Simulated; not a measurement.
# BGeHF (sextet): one geometry, many settings

Aim: run BGeHF (sextet) at one geometry under a spread of methods and options, and see what each costs and gives.

Computed with an electronic-structure code, Gaussian basis. Level: the settings change from run to run.

19 further runs of the same task are left out: 7 that didn't finish, 12 set aside as unsound or not needed. Runs told in other sessions of the task aren't counted.

## (1) The system

The geometry is a PBE0/def2-TZVP stationary point (not a proven minimum) of the parent state, kept for this charge and spin. No spin-orbit coupling is included. The filled d shell of Ge may be among the frozen orbitals whatever the setting's name suggests.

4 atoms, charge 0, spin multiplicity 6.

Atoms are counted from 1 here; the program's logs count them from 0.

Bond lengths: F1–B2 1.313 Å, B2–Ge3 2.044 Å, Ge3–H4 1.540 Å. Angles: F1–B2–Ge3 118.5°, B2–Ge3–H4 124.6°.

Coordinates:

```xyz
4

F     0.0000   -0.1900    2.1854
B     0.0000    0.6657    1.1899
Ge    0.0000   -0.0607   -0.7211
H     0.0000    0.8138   -1.9885
```

## (2) HF (ROHF)/6-31G

The input, in.yaml:

```yaml
crystal:
  periodic: [false, false, false]
  atoms:
    - {symbol: F, position_ang: [0.000000, -0.189970, 2.185434]}
    - {symbol: B, position_ang: [0.000000, 0.665666, 1.189921]}
    - {symbol: Ge, position_ang: [0.000000, -0.060678, -0.721086]}
    - {symbol: H, position_ang: [0.000000, 0.813817, -1.988494]}
basis:
  gaussian: {orbitals: 6-31G, point_charges: [{charge: -0.50, position_ang: [2.966, -0.001, 0.062]}]}
magnetization: {spin_polarized: false, initial_magnetization: 5}
hamiltonian: {xc: hf}
output: {orbitals: {seedname: orbitals}}
```

Launch:

```console
$ dft run in.yaml --threads 1 --pin off --events-out ev --progress --plain --max-ram 2393MiB
```

What it wrote:

```text
Functional definition: HF
  name "HF"
  cite "Fock, Z. Phys. 61, 126 (1930) doi:10.1007/BF01340294"
  parent pbe
  exchange = exact_x
  correlation = 0
483 factors; integrals over basis functions are off by at most 4.5e-4 eV
mean field evaluation 1: about -59845.5901 eV, gradient 1.9e1 eV
mean field evaluation 2: about -59845.7329 eV, gradient 2.0e1 eV
mean field evaluation 4: about -59848.4134 eV, gradient 3.8e0 eV
mean field evaluation 8: about -59848.5904 eV, gradient 8.8e-1 eV
mean field evaluation 16: about -59848.6274 eV, gradient 5.2e-5 eV
mean field evaluation 32: about -59843.1569 eV, gradient 5.4e0 eV
mean field -59848.62741248 eV, -2199.3964905521 hartree, gradient 5.2e-5 eV, S^2 8.750000; 0 other end points of the search recorded, 0 dependent functions left out
reference -59848.62741248 eV, -2199.3964905521 hartree; 26, 21 occupied and 23, 28 virtual orbitals, 483 factors
Total energy: -59848.62741248 eV, -2199.3964905521 hartree
```

Wall time 1.1 s (1 thread of Intel Xeon Platinum 8259CL at 2.50GHz, shared host).

## (3) CASSCF(15,10)/6-31G

Changes to in.yaml since step 2:

```diff
@@ -8,5 +8,5 @@
 basis:
-  gaussian: {orbitals: 6-31G, point_charges: [{charge: -0.50, position_ang: [2.966, -0.001, 0.062]}]}
+  gaussian: {orbitals: 6-31G}
 magnetization: {spin_polarized: false, initial_magnetization: 5}
-hamiltonian: {xc: hf}
-output: {orbitals: {seedname: orbitals}}
+correlation: {active_space: {window: {electrons: 15, orbitals: 10}, states: [{multiplicity: 6, weights: [0.5, 1, 1]}]}}
+scf: {lower_state_search: off}
```

Same command.

What it wrote:

```text
Functional definition: HF
  name "HF"
  cite "Fock, Z. Phys. 61, 126 (1930) doi:10.1007/BF01340294"
  parent pbe
  exchange = exact_x
  correlation = 0
these checks for a lower state are left out or cut short: stability, starts, cluster_reference, orbital_swaps, neighbouring_geometries, increment
874 factors; integrals over basis functions are off by at most 9.4e-8 eV
mean field evaluation 1: about -59845.5718 eV, gradient 1.9e1 eV
mean field evaluation 2: about -59845.6519 eV, gradient 1.9e1 eV
mean field evaluation 4: about -59848.2939 eV, gradient 3.8e0 eV
mean field evaluation 8: about -59848.4203 eV, gradient 8.1e-1 eV
mean field evaluation 16: about -59848.4497 eV, gradient 3.8e-6 eV
mean field -59848.44965508 eV, -2199.3899580881 hartree, gradient 3.8e-6 eV, S^2 8.750000; 0 other end points of the search recorded, 0 dependent functions left out
reference -59848.44965508 eV, -2199.3899580881 hartree; 26, 21 occupied and 23, 28 virtual orbitals, 874 factors
state -59847.17345386 eV, -2199.3430585581 hartree
state -59845.77482323 eV, -2199.2916598304 hartree
state -59844.99307967 eV, -2199.2629312847 hartree
Total energy: -59845.74185193 eV, -2199.2904481577 hartree
Checks for a lower state left out: stability, starts, cluster_reference, orbital_swaps, neighbouring_geometries, increment
```

It took 2 s on 1 thread of Intel Xeon Platinum 8259CL at 2.50GHz, shared host.

From the report: 252 determinants; active occupations (of the averaged states) 2.00, 2.00, 2.00, 1.80, 1.60, 1.59, 1.01, 1.00, 1.00, 1.00.

## (4) BCCD(T) on UHF/cc-pVDZ

The input, in.yaml:

```yaml
crystal:
  periodic: [false, false, false]
  atoms:
    - {symbol: F, position_ang: [0.000000, -0.189970, 2.185434]}
    - {symbol: B, position_ang: [0.000000, 0.665666, 1.189921]}
    - {symbol: Ge, position_ang: [0.000000, -0.060678, -0.721086]}
    - {symbol: H, position_ang: [0.000000, 0.813817, -1.988494]}
basis:
  gaussian: {orbitals: cc-pVDZ}
magnetization: {spin_polarized: true, initial_magnetization: 5}
correlation: {method: bccd_t, electrons: outside_noble_gas}
scf: {omitted_lower_state_checks: [cluster_reference]}
```

Same command.

What it wrote:

```text
Functional definition: HF
  name "HF"
  cite "Fock, Z. Phys. 61, 126 (1930) doi:10.1007/BF01340294"
  parent pbe
  exchange = exact_x
  correlation = 0
these checks for a lower state are left out or cut short: cluster_reference
631 factors; integrals over basis functions are off by at most 1.1e-3 eV
mean field evaluation 1: about -59855.0755 eV, gradient 1.3e1 eV
mean field evaluation 2: about -59855.1389 eV, gradient 1.3e1 eV
mean field evaluation 4: about -59858.0570 eV, gradient 3.0e0 eV
mean field evaluation 8: about -59858.3066 eV, gradient 4.2e-1 eV
mean field evaluation 16: about -59858.3123 eV, gradient 3.4e-6 eV
mean field evaluation 32: about -59853.9198 eV, gradient 3.3e0 eV
mean field -59858.31225831 eV, -2199.7524020718 hartree, gradient 3.4e-6 eV, S^2 8.765161; 3 other end points of the search recorded, 0 dependent functions left out
16 core orbitals not correlated: weight in the atoms' cores, before any rotation towards them, 0.999 or more for the frozen orbitals, at most 0.000 for the correlated occupied ones
reference -59858.31225831 eV, -2199.7524020718 hartree; 10, 5 occupied and 34, 39 virtual orbitals, 631 factors
second order -7.66911692 eV of doubles, -0.00000000 eV of singles
cycle   1  -7.97476504 eV  change   -3.1e-1 eV  update   8.9e-2
cycle   2  -8.23344115 eV  change   -2.6e-1 eV  update   3.7e-2
cycle   3  -8.33374110 eV  change   -1.0e-1 eV  update   2.8e-2
cycle   4  -8.31842663 eV  change    1.5e-2 eV  update   1.1e-2
cycle   5  -8.31314711 eV  change    5.3e-3 eV  update   5.8e-3
cycle   6  -8.31483008 eV  change   -1.7e-3 eV  update   2.7e-3
cycle   7  -8.31407756 eV  change    7.5e-4 eV  update   1.5e-3
cycle   8  -8.31368286 eV  change    3.9e-4 eV  update   5.6e-4
cycle   9  -8.31392855 eV  change   -2.5e-4 eV  update   2.5e-4
cycle  10  -8.31390718 eV  change    2.1e-5 eV  update   1.3e-4
cycle  11  -8.31387797 eV  change    2.9e-5 eV  update   7.1e-5
cycle  12  -8.31389595 eV  change   -1.8e-5 eV  update   3.6e-5
cycle  13  -8.31388137 eV  change    1.5e-5 eV  update   2.0e-5
cycle  14  -8.31389284 eV  change   -1.1e-5 eV  update   1.1e-5
cycle  15  -8.31389261 eV  change    2.3e-7 eV  update   5.5e-6
perturbative correction -0.22447910 eV, -0.0082494546 hartree
Total energy: -59866.85063002 eV, -2200.0661814443 hartree
Checks for a lower state left out: cluster_reference
```

Wall time 6 s (1 thread of Intel Xeon Platinum 8259CL at 2.50GHz, shared host).

From the report: ⟨S²⟩ of the determinant 8.765 (pure sextet: 8.75); correlation -8.5384 eV; largest double amplitude 0.06.

## (5) BCCD on UHF/6-31G

Changes to in.yaml since step 4:

```diff
@@ -8,5 +8,4 @@
 basis:
-  gaussian: {orbitals: cc-pVDZ}
+  gaussian: {orbitals: 6-31G}
 magnetization: {spin_polarized: true, initial_magnetization: 5}
-correlation: {method: bccd_t, electrons: outside_noble_gas}
-scf: {omitted_lower_state_checks: [cluster_reference]}
+correlation: {method: bccd, electrons: outside_noble_gas}
```

The command is unchanged.

What it wrote:

```text
Functional definition: HF
  name "HF"
  cite "Fock, Z. Phys. 61, 126 (1930) doi:10.1007/BF01340294"
  parent pbe
  exchange = exact_x
  correlation = 0
483 factors; integrals over basis functions are off by at most 4.5e-4 eV
mean field evaluation 1: about -59845.4646 eV, gradient 1.3e1 eV
mean field evaluation 2: about -59845.6115 eV, gradient 1.3e1 eV
mean field evaluation 4: about -59848.3066 eV, gradient 3.3e0 eV
mean field evaluation 8: about -59848.5446 eV, gradient 4.4e-1 eV
mean field evaluation 16: about -59848.5479 eV, gradient 2.2e-6 eV
mean field evaluation 32: about -59845.9969 eV, gradient 1.4e-1 eV
mean field evaluation 64: about -59846.9660 eV, gradient 3.7e-5 eV
mean field evaluation 96: about -59835.5182 eV, gradient 3.4e1 eV
mean field evaluation 128: about -59846.0085 eV, gradient 7.1e-3 eV
mean field evaluation 160: about -59842.6207 eV, gradient 1.9e-1 eV
mean field evaluation 192: about -59840.7334 eV, gradient 3.5e0 eV
mean field evaluation 224: about -59842.4828 eV, gradient 3.1e-1 eV
mean field evaluation 256: about -59845.2593 eV, gradient 7.3e-3 eV
mean field evaluation 288: about -59846.9600 eV, gradient 2.3e-1 eV
mean field evaluation 320: about -59845.3787 eV, gradient 3.7e0 eV
mean field evaluation 352: about -59846.0082 eV, gradient 1.0e-1 eV
mean field evaluation 384: about -59845.8541 eV, gradient 3.7e0 eV
mean field evaluation 416: about -59844.8140 eV, gradient 3.1e-1 eV
mean field evaluation 448: about -59843.8358 eV, gradient 4.4e-1 eV
mean field evaluation 480: about -59848.2865 eV, gradient 4.0e0 eV
mean field evaluation 512: about -59843.3709 eV, gradient 2.0e-2 eV
mean field evaluation 544: about -59846.9660 eV, gradient 2.2e-2 eV
mean field evaluation 576: about -59843.8809 eV, gradient 1.8e1 eV
mean field evaluation 608: about -59843.7645 eV, gradient 1.3e0 eV
mean field -59848.54786718 eV, -2199.3935673161 hartree, gradient 2.3e-6 eV, S^2 8.762474; 11 other end points of the search recorded, 0 dependent functions left out
determinant -59848.54786718 eV, -2199.3935673161 hartree, with singles and doubles -59853.68334893 eV, -2199.5822927893 hartree
determinant -59846.96604348 eV, -2199.3354363674 hartree, with singles and doubles -59852.37323339 eV, -2199.5341469313 hartree
determinant -59846.00851433 eV, -2199.3002478201 hartree, with singles and doubles -59850.21651136 eV, -2199.4548888587 hartree
determinant -59845.25927032 eV, -2199.2727136104 hartree, with singles and doubles -59850.73446297 eV, -2199.4739232292 hartree
determinant -59842.62928609 eV, -2199.1760634726 hartree, with singles and doubles -59847.38056811 eV, -2199.3506698666 hartree
16 core orbitals not correlated: weight in the atoms' cores, before any rotation towards them, 0.997 or more for the frozen orbitals, at most 0.001 for the correlated occupied ones
reference -59848.54786718 eV, -2199.3935673161 hartree; 10, 5 occupied and 23, 28 virtual orbitals, 483 factors
second order -4.69497496 eV of doubles, -0.00000000 eV of singles
cycle   1  -5.11386051 eV  change    2.2e-2 eV  update   1.3e-2
cycle   2  -5.10942833 eV  change    4.4e-3 eV  update   4.4e-3
cycle   3  -5.11009859 eV  change   -6.7e-4 eV  update   2.0e-3
cycle   4  -5.10836753 eV  change    1.7e-3 eV  update   1.3e-3
cycle   5  -5.10832153 eV  change    4.6e-5 eV  update   8.0e-4
cycle   6  -5.10843222 eV  change   -1.1e-4 eV  update   3.8e-4
cycle   7  -5.10833088 eV  change    1.0e-4 eV  update   1.3e-4
cycle   8  -5.10830687 eV  change    2.4e-5 eV  update   5.2e-5
cycle   9  -5.10830404 eV  change    2.8e-6 eV  update   2.7e-5
cycle  10  -5.10830130 eV  change    2.7e-6 eV  update   1.3e-5
Total energy: -59853.65616848 eV, -2199.5812939262 hartree
```

Run time: 10 s. Hardware: 1 thread of Intel Xeon Platinum 8259CL at 2.50GHz, shared host.

From the report: ⟨S²⟩ of the determinant 8.762 (pure sextet: 8.75); correlation -5.1083 eV; largest double amplitude 0.06.

## (6) CCSD(T) on ROHF/def2-SVP

Changes to in.yaml since step 5:

```diff
@@ -8,4 +8,5 @@
 basis:
-  gaussian: {orbitals: 6-31G}
-magnetization: {spin_polarized: true, initial_magnetization: 5}
-correlation: {method: bccd, electrons: outside_noble_gas}
+  gaussian: {orbitals: def2-SVP}
+magnetization: {spin_polarized: false, initial_magnetization: 5}
+hamiltonian: {pseudopotentials: {relativity: none}}
+correlation: {method: ccsd_t, electrons: outside_noble_gas}
```

The command is unchanged.

What it wrote:

```text
Functional definition: HF
  name "HF"
  cite "Fock, Z. Phys. 61, 126 (1930) doi:10.1007/BF01340294"
  parent pbe
  exchange = exact_x
  correlation = 0
637 factors; integrals over basis functions are off by at most 1.3e-3 eV
mean field evaluation 1: about -59846.1546 eV, gradient 2.1e1 eV
mean field evaluation 2: about -59846.1953 eV, gradient 2.1e1 eV
mean field evaluation 4: about -59848.8700 eV, gradient 3.7e0 eV
mean field evaluation 8: about -59849.0305 eV, gradient 9.6e-1 eV
mean field evaluation 16: about -59846.1533 eV, gradient 2.1e1 eV
mean field evaluation 32: about -59847.5650 eV, gradient 5.1e-1 eV
mean field evaluation 64: about -59843.0742 eV, gradient 9.3e-1 eV
mean field evaluation 96: about -59848.5774 eV, gradient 1.1e1 eV
mean field evaluation 128: about -59842.4838 eV, gradient 1.4e-1 eV
mean field evaluation 160: about -59842.9842 eV, gradient 5.7e-3 eV
mean field evaluation 192: about -59847.5876 eV, gradient 4.2e-4 eV
mean field evaluation 224: about -59847.5876 eV, gradient 9.1e-3 eV
mean field evaluation 256: about -59846.5373 eV, gradient 4.1e0 eV
mean field evaluation 288: about -59841.2487 eV, gradient 4.0e1 eV
mean field evaluation 320: about -59846.0499 eV, gradient 4.1e-3 eV
mean field evaluation 352: about -59845.5821 eV, gradient 2.2e0 eV
mean field evaluation 384: about -59846.0499 eV, gradient 8.4e-4 eV
mean field -59849.08515539 eV, -2199.4133122936 hartree, gradient 5.4e-6 eV, S^2 8.750000; 8 other end points of the search recorded, 0 dependent functions left out
determinant -59849.08515539 eV, -2199.4133122936 hartree, with singles and doubles -59857.49089152 eV, -2199.7222173987 hartree
determinant -59847.58762807 eV, -2199.3582791797 hartree, with singles and doubles -59856.27380604 eV, -2199.6774903323 hartree
determinant -59846.04991949 eV, -2199.3017694318 hartree, with singles and doubles -59853.72136230 eV, -2199.5836897551 hartree
determinant -59842.98419447 eV, -2199.1891061154 hartree, with singles and doubles -59851.20139651 eV, -2199.4910827203 hartree
16 core orbitals not correlated: weight in the atoms' cores, before any rotation towards them, 0.999 or more for the frozen orbitals, at most 0.000 for the correlated occupied ones
reference -59849.08515539 eV, -2199.4133122936 hartree; 10, 5 occupied and 39, 44 virtual orbitals, 637 factors
second order -7.66543887 eV of doubles, -0.05629658 eV of singles
cycle   1  -8.40759699 eV  change   -1.9e-3 eV  update   2.3e-3
cycle   2  -8.40772569 eV  change   -1.3e-4 eV  update   1.6e-3
cycle   3  -8.40786045 eV  change   -1.3e-4 eV  update   9.9e-4
cycle   4  -8.40827280 eV  change   -4.1e-4 eV  update   3.8e-4
cycle   5  -8.40893050 eV  change   -6.6e-4 eV  update   1.6e-4
cycle   6  -8.40913737 eV  change   -2.1e-4 eV  update   6.9e-5
cycle   7  -8.40914939 eV  change   -1.2e-5 eV  update   3.5e-5
cycle   8  -8.40911553 eV  change    3.4e-5 eV  update   2.0e-5
cycle   9  -8.40910140 eV  change    1.4e-5 eV  update   9.6e-6
perturbative correction -0.18915624 eV, -0.0069513637 hartree
Total energy: -59857.68341303 eV, -2199.7292924338 hartree
```

It took 15 s on 1 thread of Intel Xeon Platinum 8259CL at 2.50GHz, shared host.

From the report: correlation -8.5983 eV; T1 0.033; largest double amplitude 0.06.

## (7) CCSD(T) on UHF/6-31G

The input, in.yaml:

```yaml
crystal:
  periodic: [false, false, false]
  atoms:
    - {symbol: F, position_ang: [0.000000, -0.189970, 2.185434]}
    - {symbol: B, position_ang: [0.000000, 0.665666, 1.189921]}
    - {symbol: Ge, position_ang: [0.000000, -0.060678, -0.721086]}
    - {symbol: H, position_ang: [0.000000, 0.813817, -1.988494]}
basis:
  gaussian: {orbitals: 6-31G}
magnetization: {spin_polarized: true, initial_magnetization: 5}
correlation: {method: ccsd_t, electrons: valence}
accuracy: high
output: {forces: true}
```

Launched as before.

What it wrote:

```text
Functional definition: HF
  name "HF"
  cite "Fock, Z. Phys. 61, 126 (1930) doi:10.1007/BF01340294"
  parent pbe
  exchange = exact_x
  correlation = 0
892 factors; integrals over basis functions are off by at most 6.5e-9 eV
mean field evaluation 1: about -59845.5139 eV, gradient 1.3e1 eV
mean field evaluation 2: about -59845.6149 eV, gradient 1.3e1 eV
mean field evaluation 4: about -59848.3124 eV, gradient 3.3e0 eV
mean field evaluation 8: about -59848.5308 eV, gradient 8.2e-1 eV
mean field evaluation 16: about -59848.5484 eV, gradient 1.7e-8 eV
mean field evaluation 32: about -59841.7639 eV, gradient 3.0e1 eV
mean field evaluation 64: about -59846.9666 eV, gradient 4.7e-2 eV
mean field evaluation 96: about -59844.2949 eV, gradient 3.5e0 eV
mean field evaluation 128: about -59846.9666 eV, gradient 4.8e-2 eV
mean field evaluation 160: about -59841.2746 eV, gradient 1.8e1 eV
mean field evaluation 192: about -59841.2731 eV, gradient 5.4e0 eV
mean field evaluation 224: about -59842.5125 eV, gradient 4.7e0 eV
mean field evaluation 256: about -59845.2596 eV, gradient 1.2e-1 eV
mean field evaluation 288: about -59846.0090 eV, gradient 3.7e-4 eV
mean field evaluation 320: about -59844.9107 eV, gradient 1.4e1 eV
mean field evaluation 352: about -59848.5484 eV, gradient 2.6e-3 eV
mean field evaluation 384: about -59843.3706 eV, gradient 1.1e-1 eV
mean field evaluation 416: about -59845.2599 eV, gradient 4.0e-3 eV
mean field evaluation 448: about -59843.8354 eV, gradient 8.4e-2 eV
mean field evaluation 480: about -59848.5481 eV, gradient 1.3e-1 eV
mean field evaluation 512: about -59843.3715 eV, gradient 3.2e-3 eV
mean field evaluation 544: about -59846.9666 eV, gradient 6.1e-3 eV
mean field evaluation 576: about -59844.8730 eV, gradient 6.0e0 eV
mean field evaluation 608: about -59845.9043 eV, gradient 2.7e-1 eV
mean field -59848.54840438 eV, -2199.3935870580 hartree, gradient 2.2e-8 eV, S^2 8.762476; 11 other end points of the search recorded, 0 dependent functions left out
determinant -59848.54840438 eV, -2199.3935870580 hartree, with singles and doubles -59857.59380395 eV, -2199.7259993610 hartree
determinant -59846.96664539 eV, -2199.3354584869 hartree, with singles and doubles -59856.29224678 eV, -2199.6781680170 hartree
determinant -59846.00898084 eV, -2199.3002649639 hartree, with singles and doubles -59854.13079062 eV, -2199.5987359682 hartree
determinant -59845.25985240 eV, -2199.2727350017 hartree, with singles and doubles -59854.63356985 eV, -2199.6172127641 hartree
determinant -59842.62979267 eV, -2199.1760820894 hartree, with singles and doubles -59851.29016508 eV, -2199.4943449053 hartree
11 core orbitals not correlated: weight in the atoms' cores, before any rotation towards them, 1.000 or more for the frozen orbitals, at most 0.000 for the correlated occupied ones
reference -59848.54840438 eV, -2199.3935870580 hartree; 15, 10 occupied and 23, 28 virtual orbitals, 892 factors
second order -8.96866021 eV of doubles, -0.00000000 eV of singles
cycle   1  -9.04721238 eV  change   -1.8e-3 eV  update   2.7e-3
cycle   2  -9.04840864 eV  change   -1.2e-3 eV  update   1.9e-3
cycle   3  -9.04845376 eV  change   -4.5e-5 eV  update   1.3e-3
cycle   4  -9.04864608 eV  change   -1.9e-4 eV  update   3.5e-4
cycle   5  -9.04903340 eV  change   -3.9e-4 eV  update   1.7e-4
cycle   6  -9.04918476 eV  change   -1.5e-4 eV  update   6.6e-5
cycle   7  -9.04922415 eV  change   -3.9e-5 eV  update   3.1e-5
cycle   8  -9.04918678 eV  change    3.7e-5 eV  update   1.5e-5
cycle   9  -9.04916508 eV  change    2.2e-5 eV  update   4.0e-6
cycle  10  -9.04916499 eV  change    9.2e-8 eV  update   1.7e-6
cycle  11  -9.04916635 eV  change   -1.4e-6 eV  update   9.1e-7
cycle  12  -9.04916597 eV  change    3.7e-7 eV  update   3.8e-7
cycle  13  -9.04916601 eV  change   -3.7e-8 eV  update   2.1e-7
cycle  14  -9.04916601 eV  change   -2.7e-9 eV  update   9.8e-8
cycle  15  -9.04916600 eV  change    1.9e-8 eV  update   4.7e-8
cycle  16  -9.04916601 eV  change   -1.7e-8 eV  update   2.8e-8
cycle  17  -9.04916575 eV  change    2.6e-7 eV  update   8.5e-8
cycle  18  -9.04916567 eV  change    7.8e-8 eV  update   3.3e-8
cycle  19  -9.04916566 eV  change    8.3e-9 eV  update   1.5e-8
cycle  20  -9.04916566 eV  change   4.5e-11 eV  update   8.6e-9
cycle  21  -9.04916567 eV  change   -4.5e-9 eV  update   4.3e-9
cycle  22  -9.04916567 eV  change   -2.3e-9 eV  update   2.1e-9
perturbative correction -0.13255079 eV, -0.0048711517 hartree
the calculation of the forces begins
Total energy: -59857.73012085 eV, -2199.7310089144 hartree
Atom 0 at     0.000000    -0.189970     2.185434 Å, force     0.000000    -4.584900     3.186489 eV/Å
Atom 1 at     0.000000     0.665666     1.189921 Å, force    -0.000000     7.403950    -0.033862 eV/Å
Atom 2 at     0.000000    -0.060678    -0.721086 Å, force    -0.000000    -3.961489    -2.937122 eV/Å
Atom 3 at     0.000000     0.813817    -1.988494 Å, force     0.000000     1.142439    -0.215504 eV/Å
Dipole moment:     0.000000    -0.022748    -0.848783 e Å
```

Wall time 35 s (1 thread of Intel Xeon Platinum 8259CL at 2.50GHz, shared host); peak memory 0.27 GiB.

From the report: ⟨S²⟩ of the determinant 8.762 (pure sextet: 8.75); correlation -9.1817 eV; T1 0.018; largest double amplitude 0.06.

## (8) The runs in one table

| level | correlated | functions | energy (eV) | time |
| --- | --- | --- | --- | --- |
| HF (ROHF)/6-31G (beside a point charge) |  | 49 | -59848.6274 | 1.1 s |
| CASSCF(15,10)/6-31G (mean of several states) |  | 49 | -59845.7419 | 2 s |
| BCCD(T) on UHF/cc-pVDZ | outside noble gas | 60 | -59866.8506 | 6 s |
| BCCD on UHF/6-31G | outside noble gas | 49 | -59853.6562 | 10 s |
| CCSD(T) on ROHF/def2-SVP | outside noble gas | 65 | -59857.6834 | 15 s |
| CCSD(T) on UHF/6-31G | valence | 49 | -59857.7301 | 35 s |

## (9) What came out

```
quantity                                           value
    runs                                               6
quickest  HF (ROHF)/6-31G (beside a point charge), 1.1 s
 slowest                      CCSD(T) on UHF/6-31G, 35 s
```

**Reading.** Total energies in different bases, with other cores or another treatment of relativity can't be set against each other. «valence» and «outside noble gas» are the program's key words; the logs give how many orbitals each freezes, and for Ga to Kr the 3d shell needn't follow the word's plain sense. CCSD(T) on UHF/6-31G took 31 times as long as HF (ROHF)/6-31G (beside a point charge); the jobs differ in more than the method.
